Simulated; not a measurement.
# Tl2CdSnTe4: a relaxation

Aim: relax the cell and atoms of Tl2CdSnTe4.

Program: an electronic-structure code. Level of theory: DFT PBEsol, scalar-relativistic, plane waves, PAW. These are calculated values, not measurements.

1 further run of the same task is left out (it didn't finish).

## (1) The structure to begin with

Symmetry: I-42m, No. 121, tetragonal system. Conventional cell: a = 8.425 Å, b = 8.425 Å, c = 7.217 Å, α = 90.00°, β = 90.00°, γ = 90.00°. Tl (site symmetry 222) has 8 Te at 3.54 to 3.61 Å and 2 Tl at 3.61 Å as nearest neighbours. Cd (site symmetry -42m) has 4 Te at 2.87 Å as nearest neighbours. Sn (site symmetry -42m) is surrounded by 4 Te at 2.77 Å. Around Te (site symmetry m) lie 1 Sn at 2.77 Å and 1 Cd at 2.87 Å and 4 Tl at 3.54 to 3.61 Å.

As a file:

```cif
data_structure
_symmetry_space_group_name_H-M 'I-42m'
_symmetry_Int_Tables_number 121
_cell_length_a 8.4250
_cell_length_b 8.4250
_cell_length_c 7.2171
_cell_angle_alpha 90.000
_cell_angle_beta 90.000
_cell_angle_gamma 90.000
_cell_volume 512.27
loop_
_atom_site_label
_atom_site_type_symbol
_atom_site_symmetry_multiplicity
_atom_site_Wyckoff_symbol
_atom_site_fract_x
_atom_site_fract_y
_atom_site_fract_z
_atom_site_occupancy
Tl1 Tl 4 c 0.00000 0.50000 0.00000 1
Cd1 Cd 2 b 0.00000 0.00000 0.50000 1
Sn1 Sn 2 a 0.00000 0.00000 0.00000 1
Te1 Te 8 i 0.18209 0.18209 0.23957 1
```

Source of the structure: the Crystallography Open Database.

## (2) A first look at the start

Input file input.yaml:

```yaml
crystal:
  lattice:
    - [-4.2125, 4.2125, 3.60855]
    - [4.2125, -4.2125, 3.60855]
    - [4.2125, 4.2125, -3.60855]
  atoms:
    - { symbol: Tl, position: [0.5, 0.0, 0.5] }
    - { symbol: Tl, position: [0.0, 0.5, 0.5] }
    - { symbol: Cd, position: [0.5, 0.5, 0.0] }
    - { symbol: Sn, position: [0.0, 0.0, 0.0] }
    - { symbol: Te, position: [0.42166, 0.42166, 0.36418] }
    - { symbol: Te, position: [0.57834, 0.94252, 0.0] }
    - { symbol: Te, position: [0.05748, 0.05748, 0.63582] }
    - { symbol: Te, position: [0.94252, 0.57834, 0.0] }
basis:
  ecutwfc: 420
kpoints:
  mp_grid: { grid: [4, 4, 4] }
hamiltonian:
  xc: pbesol
scf:
  occupations: { method: gaussian, width: 0.1 }
output:
  forces: true
  stress: true
  eigenvalues: true
```

Started as:

```console
$ dft run input.yaml --threads 4 --pin off --max-ram 9216MiB --backend cpu --events-out ev --progress --plain --runs-dir out
```

Output (excerpt; [...] marks lines left out):

```text
Warning: RAYON_NUM_THREADS=4 ignored (pool sized by the plan → 4); use --threads N
[...]
Pseudopotentials: kind: paw
Pseudopotential: Tl, paw, valence charge 13, recommended cutoff 420 eV (normal), Tl.paw
Pseudopotential: Cd, paw, valence charge 20, recommended cutoff 420 eV (normal), Cd.paw
Pseudopotential: Sn, paw, valence charge 14, recommended cutoff 420 eV (normal), Sn.paw
Pseudopotential: Te, paw, valence charge 16, recommended cutoff 420 eV (normal), Te.paw
Functional definition: PBEsol
[...]
Crystal: 8 atoms, lattice volume = 256.137 Å³
Basis set: ecut = 420 eV, 5005 PW (Γ), exchange–correlation on 96×96×96 points (8 copies of the dense FFT grid, shifted against one another)
[...]
Entropy (-TS):   -0.000016 eV (-0.002 meV/atom)
Fermi energy:    8.916656 eV
[...]
--- Forces (eV/Å), atoms counted from 1 ---
  atom   1  Tl     0.00000000     0.00000000     0.00000000
  atom   2  Tl    -0.00000000     0.00000000    -0.00000000
  atom   3  Cd    -0.00000000     0.00000000    -0.00000000
  atom   4  Sn    -0.00000000     0.00000000     0.00000000
  atom   5  Te     0.06458142     0.06458142     0.10532834
  atom   6  Te     0.06458142    -0.06458142    -0.10532834
  atom   7  Te    -0.06458142    -0.06458142     0.10532834
  atom   8  Te    -0.06458142     0.06458142    -0.10532834
[...]
--- Stress (GPa, compression-positive) ---
       -0.194364       0.000000       0.000000
       -0.000000      -0.194364      -0.000000
       -0.000000      -0.000000      -0.621085
  P = ⅓ Tr σ = -0.3366 GPa (-3.366 kbar)
--- Band table (eV; the first three rows and the last of 13) ---
[...]
```

It took 6 s on 4 threads of Intel Xeon Platinum 8488C (Sapphire Rapids), shared host; peak memory 0.88 GiB.

From the probe: pressure -0.3 GPa, largest force 0.14 eV/Å, gap on this mesh 0.45 eV. The gap decides the next run's mesh: 8×8×8 points and a smearing of 0.02 eV.

(Continued in part 2 of 3.)
